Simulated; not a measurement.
# SrCl2: energies, forces and stress near the listed structure, part 2 of 2

Aim: see how energy, forces, stress and gap of SrCl2 answer to moves of single atoms, random distortions, further strains and shifts, swapped elements, distortions that keep the symmetry, other functionals. Nothing is relaxed unless a step says so.

DFT PBE, scalar-relativistic, plane waves, PAW. Earlier steps stand in the parts before.

## Step 6: A distortion that keeps the symmetry

What differs from the listed cell: strain xx, yy, zz, yz, xz, xy = +4.8, +4.8, +4.8, +0.0, +0.0, +0.0 %.

Contents of input.yaml:

```yaml
crystal:
  lattice:
    - [0.0, 3.65217661, 3.65217661]
    - [3.65217661, 0.0, 3.65217661]
    - [3.65217661, 3.65217661, 0.0]
  atoms:
    - { symbol: Sr, position: [0.0, 0.0, 0.0] }
    - { symbol: Cl, position: [0.25, 0.25, 0.25] }
    - { symbol: Cl, position: [0.75, 0.75, 0.75] }
basis:
  ecutwfc: 420
kpoints:
  mp_grid: { grid: [6, 6, 6] }
hamiltonian:
  xc: pbe
scf:
  occupations: { method: gaussian, width: 0.02 }
output:
  forces: true
  stress: true
  eigenvalues: true
  populations: true
```

The log of the run (excerpt; [...] marks lines left out):

```text
Warning: RAYON_NUM_THREADS=1 ignored (pool sized by the plan → 1); use --threads N
[...]
Pseudopotentials: kind: paw
Pseudopotential: Sr, paw, valence charge 10, recommended cutoff 420 eV (normal), Sr.paw
Pseudopotential: Cl, paw, valence charge 7, recommended cutoff 420 eV (normal), Cl.paw
Functional definition: PBE
[...]
Crystal: 3 atoms, lattice volume = 97.428 Å³
Basis set: ecut = 420 eV, 1917 PW (Γ), exchange–correlation on 72×72×72 points (8 copies of the dense FFT grid, shifted against one another)
Bands: 16, of which v1, the nominal top of the filled ones, is band 12 counted from 1 (11 counted from 0)
Symmetry: 48 space group operations
Space group: Fm-3m (ITA 225), of the structure as read, at distance tolerance 4.6e-5 Å
k-points: 16 of 216
[...]
SCF iter   1: F=—  HF=-5710.629230 eV  |F-HF|=—  |Δ(HF+E_count)|=         —  Δρ=3.82e-4  dr2=1.24e-4  ethr=1.77e-3  ⟨swp⟩=9.8  Hψ=1853  notcnv=0
[...]
SCF converged after 7 iterations
Free energy (F): -5710.630653 eV
[...]
E sigma→0 (E₀):  -5710.630653 eV
Fermi energy:    4.307122 eV
[...]
--- Forces (eV/Å), atoms counted from 1 ---
  atom   1  Sr    -0.00000000     0.00000000    -0.00000000
  atom   2  Cl    -0.00000000    -0.00000000     0.00000000
  atom   3  Cl     0.00000000    -0.00000000     0.00000000
[...]
--- Stress (GPa, compression-positive) ---
       -2.890211       0.000000       0.000000
       -0.000000      -2.890211      -0.000000
        0.000000      -0.000000      -2.890211
  P = ⅓ Tr σ = -2.8902 GPa (-28.902 kbar)
--- Band table (eV; the first three rows and the last of 16) ---
  k-point 0: bands = ["-31.4222", "-13.3653", "-13.3653", "-13.3653", "-11.0227", "-10.4206", "0.2074", "0.2074", "0.2074", "1.6116", "1.6116", "1.6116", "6.7191", "7.9779", "7.9779", "10.4151"]
[...]
--- Löwdin populations: 3 sites ---
  site symbol       q [e]
     0     Sr      8.3415
     1     Cl      7.7401
     2     Cl      7.7401
  spilling = 0.007428 (of n_electrons = 24.000000)
```

Wall time 2 s (1 thread of an Arm CPU, shared host); peak memory 0.31 GiB.

By site:

| atom | Löwdin electrons |
| --- | --- |
| Sr1 | 8.34 |
| Cl2 | 7.74 |
| Cl3 | 7.74 |

The Löwdin counts miss 0.18 of the 24 electrons, which the atomic orbitals do not span, so they are no charges.

## Step 7: Another functional, on a distorted cell: LDA

The change: strain xx, yy, zz, yz, xz, xy = +4.7, +4.7, +4.7, +0.0, +0.0, +0.0 %.

input.yaml: that of step 6 with these lines changed.

```diff
@@ -2,5 +2,5 @@
   lattice:
-    - [0.0, 3.65217661, 3.65217661]
-    - [3.65217661, 0.0, 3.65217661]
-    - [3.65217661, 3.65217661, 0.0]
+    - [0.0, 3.650747555, 3.650747555]
+    - [3.650747555, 0.0, 3.650747555]
+    - [3.650747555, 3.650747555, 0.0]
   atoms:
@@ -14,3 +14,3 @@
 hamiltonian:
-  xc: pbe
+  xc: lda
 scf:
@@ -21,2 +21 @@
   eigenvalues: true
-  populations: true
```

The log of the run (excerpt; [...] marks lines left out):

```text
Warning: RAYON_NUM_THREADS=1 ignored (pool sized by the plan → 1); use --threads N
[...]
[... 3 set-up lines as earlier in the session ...]
Functional definition: SPW92
[...]
Crystal: 3 atoms, lattice volume = 97.314 Å³
Basis set: ecut = 420 eV, 1917 PW (Γ)
Bands: 16, of which v1, the nominal top of the filled ones, is band 12 counted from 1 (11 counted from 0)
[... 2 set-up lines as earlier in the session ...]
k-points: 16 of 216
[...]
SCF iter   1: F=—  HF=-5539.694784 eV  |F-HF|=—  |Δ(HF+E_count)|=         —  Δρ=6.06e-3  dr2=4.24e-2  ethr=1.77e-3  ⟨swp⟩=9.4  Hψ=1858  notcnv=0
[...]
SCF iter   6: F=-5539.682983 eV  HF=-5539.682983 eV  |F-HF|=7.04e-9  |Δ(HF+E_count)|=   1.64e-7  Δρ=5.24e-6  dr2=1.28e-8  ethr=4.17e-10  ⟨swp⟩=4.2  Hψ=1311  notcnv=0
[...]
SCF converged after 6 iterations
Free energy (F): -5539.682983 eV
[...]
E sigma→0 (E₀):  -5539.682983 eV
Fermi energy:    3.849150 eV
[...]
--- Forces (eV/Å), atoms counted from 1 ---
  atom   1  Sr    -0.00000000     0.00000000    -0.00000000
  atom   2  Cl    -0.00000000     0.00000000    -0.00000000
  atom   3  Cl     0.00000000    -0.00000000     0.00000000
[...]
--- Stress (GPa, compression-positive) ---
       -5.780984       0.000000       0.000000
        0.000000      -5.780984      -0.000000
        0.000000       0.000000      -5.780984
  P = ⅓ Tr σ = -5.7810 GPa (-57.810 kbar)
--- Band table (eV; the first three rows and the last of 16) ---
  k-point 0: bands = ["-31.5429", "-13.5136", "-13.5136", "-13.5136", "-11.2198", "-10.5934", "-0.0957", "-0.0957", "-0.0957", "1.3605", "1.3605", "1.3605", "6.0437", "7.4880", "7.4880", "10.0495"]
[...]
```

Run time: 1.6 s. Hardware: 1 thread of an Arm CPU, shared host; peak memory 0.3 GiB.

## Step 8: A distortion that keeps the symmetry

The change: strain xx, yy, zz, yz, xz, xy = +2.5, +2.5, +2.5, +0.0, +0.0, +0.0 %.

input.yaml: that of step 7 with these lines changed.

```diff
@@ -2,5 +2,5 @@
   lattice:
-    - [0.0, 3.650747555, 3.650747555]
-    - [3.650747555, 0.0, 3.650747555]
-    - [3.650747555, 3.650747555, 0.0]
+    - [0.0, 3.57375286, 3.57375286]
+    - [3.57375286, 0.0, 3.57375286]
+    - [3.57375286, 3.57375286, 0.0]
   atoms:
@@ -14,3 +14,3 @@
 hamiltonian:
-  xc: lda
+  xc: pbe
 scf:
```

The log of the run (excerpt; [...] marks lines left out):

```text
Warning: RAYON_NUM_THREADS=1 ignored (pool sized by the plan → 1); use --threads N
[...]
[... 4 set-up lines as earlier in the session ...]
[...]
Crystal: 3 atoms, lattice volume = 91.286 Å³
Basis set: ecut = 420 eV, 1807 PW (Γ), exchange–correlation on 72×72×72 points (8 copies of the dense FFT grid, shifted against one another)
Bands: 16, of which v1, the nominal top of the filled ones, is band 12 counted from 1 (11 counted from 0)
[... 2 set-up lines as earlier in the session ...]
k-points: 16 of 216
[...]
SCF iter   1: F=—  HF=-5710.712894 eV  |F-HF|=—  |Δ(HF+E_count)|=         —  Δρ=4.05e-4  dr2=1.35e-4  ethr=1.77e-3  ⟨swp⟩=9.6  Hψ=1854  notcnv=0
[...]
SCF iter   7: F=-5710.714150 eV  HF=-5710.714150 eV  |F-HF|=2.01e-9  |Δ(HF+E_count)|=   3.23e-8  Δρ=1.95e-6  dr2=3.30e-9  ethr=4.17e-10  ⟨swp⟩=6.1  Hψ=1190  notcnv=0
[...]
SCF converged after 7 iterations
Free energy (F): -5710.714150 eV
[...]
E sigma→0 (E₀):  -5710.714150 eV
Fermi energy:    4.971622 eV
[...]
--- Forces (eV/Å), atoms counted from 1 ---
  atom   1  Sr    -0.00000000    -0.00000000     0.00000000
  atom   2  Cl    -0.00000000     0.00000000     0.00000000
  atom   3  Cl     0.00000000     0.00000000     0.00000000
[...]
--- Stress (GPa, compression-positive) ---
       -1.366928      -0.000000      -0.000000
       -0.000000      -1.366928      -0.000000
       -0.000000       0.000000      -1.366928
  P = ⅓ Tr σ = -1.3669 GPa (-13.669 kbar)
--- Band table (eV; the first three rows and the last of 16) ---
  k-point 0: bands = ["-30.6355", "-12.6013", "-12.6013", "-12.6013", "-10.6483", "-9.9382", "0.5590", "0.5590", "0.5590", "2.1323", "2.1323", "2.1323", "7.5040", "8.5480", "8.5480", "11.2895"]
[...]
```

It took 1.7 s on 1 thread of an Arm CPU, shared host; peak memory 0.31 GiB.

## Step 9: Another functional, on a distorted cell: r2SCAN

The change: strain xx, yy, zz, yz, xz, xy = -3.3, -3.3, -3.3, +0.0, +0.0, +0.0 %.

Contents of input.yaml:

```yaml
crystal:
  lattice:
    - [0.0, 3.369328285, 3.369328285]
    - [3.369328285, 0.0, 3.369328285]
    - [3.369328285, 3.369328285, 0.0]
  atoms:
    - { symbol: Sr, position: [0.0, 0.0, 0.0] }
    - { symbol: Cl, position: [0.25, 0.25, 0.25] }
    - { symbol: Cl, position: [0.75, 0.75, 0.75] }
basis:
  ecutwfc: 500
kpoints:
  mp_grid: { grid: [6, 6, 6] }
hamiltonian:
  xc: r2scan
scf:
  occupations: { method: gaussian, width: 0.02 }
output:
  forces: true
  stress: true
  eigenvalues: true
  populations: true
```

The log of the run (excerpt; [...] marks lines left out):

```text
Warning: RAYON_NUM_THREADS=1 ignored (pool sized by the plan → 1); use --threads N
[...]
[... 1 set-up line as earlier in the session ...]
Pseudopotential: Sr, paw, valence charge 10, recommended cutoff 500 eV (meta_gga), Sr.paw
Pseudopotential: Cl, paw, valence charge 7, recommended cutoff 500 eV (meta_gga), Cl.paw
Functional definition: r2SCAN
[...]
Crystal: 3 atoms, lattice volume = 76.500 Å³
Basis set: ecut = 500 eV, 1917 PW (Γ), exchange–correlation on 144×144×144 points (64 copies of the dense FFT grid, shifted against one another)
Bands: 16, of which v1, the nominal top of the filled ones, is band 12 counted from 1 (11 counted from 0)
[... 1 set-up line as earlier in the session ...]
Space group: Fm-3m (ITA 225), of the structure as read, at distance tolerance 4.2e-5 Å
k-points: 16 of 216
[...]
SCF converged after 6 iterations
Free energy (F): -5730.578269 eV
[...]
E sigma→0 (E₀):  -5730.578269 eV
Fermi energy:    6.737351 eV
[...]
--- Forces (eV/Å), atoms counted from 1 ---
  atom   1  Sr    -0.00000000     0.00000000     0.00000000
  atom   2  Cl    -0.00000000     0.00000000    -0.00000000
  atom   3  Cl     0.00000000    -0.00000000     0.00000000
[...]
--- Stress (GPa, compression-positive) ---
        5.401375      -0.000000       0.000000
       -0.000000       5.401375      -0.000000
        0.000000       0.000000       5.401375
  P = ⅓ Tr σ = 5.4014 GPa (54.014 kbar)
--- Band table (eV; the first three rows and the last of 16) ---
  k-point 0: bands = ["-29.7254", "-11.1490", "-11.1490", "-11.1490", "-10.4491", "-9.3372", "1.2421", "1.2421", "1.2421", "3.3941", "3.3941", "3.3941", "10.1542", "10.3998", "10.3998", "13.4915"]
[...]
--- Löwdin populations: 3 sites ---
  site symbol       q [e]
     0     Sr      8.3424
     1     Cl      7.7353
     2     Cl      7.7353
  spilling = 0.007794 (of n_electrons = 24.000000)
```

Run time: 4.5 s. Hardware: 1 thread of an Arm CPU, shared host; peak memory 0.49 GiB.

Per atom:

| atom | Löwdin electrons |
| --- | --- |
| Sr1 | 8.34 |
| Cl2 | 7.74 |
| Cl3 | 7.74 |

The Löwdin counts miss 0.19 of the 24 electrons, which the atomic orbitals do not span, so they are no charges.

## Step 10: Results

The summary covers parts 1 to 2.

```
step                                             case  energy (meV/atom)  pressure (GPa)  largest force (eV/Å)  gap on the mesh (eV)
   2                                   one atom moved               +0.0             1.2                  0.24                  5.34
   4      one element swapped, cell strained: Cl → Br                n/a             3.3                  0.00                  4.43
   5           random moves and strain, cell strained              +50.2             3.9                  0.78                  5.31
   6             a distortion that keeps the symmetry              +27.3            -2.9                  0.00                  4.82
   7     another functional, on a distorted cell: LDA                n/a            -5.8                  0.00                  4.39
   8             a distortion that keeps the symmetry               -0.5            -1.4                  0.00                  5.06
   9  another functional, on a distorted cell: r2SCAN                n/a             5.4                  0.00                  5.91
```

Energies are counted from step 2, with the smearing taken to zero. Other atoms or functionals have another zero of energy (n/a). 

What this shows: Among the distorted cells of the listed formula and level the largest force, 0.78 eV/Å, acts on Cl2 in step 5. Among the distorted cells of the listed formula and level the gap runs from 4.82 eV to 5.34 eV.

These are semilocal Kohn-Sham gaps, which aren't the measured quantity. Such gaps usually fall short of the measured ones.
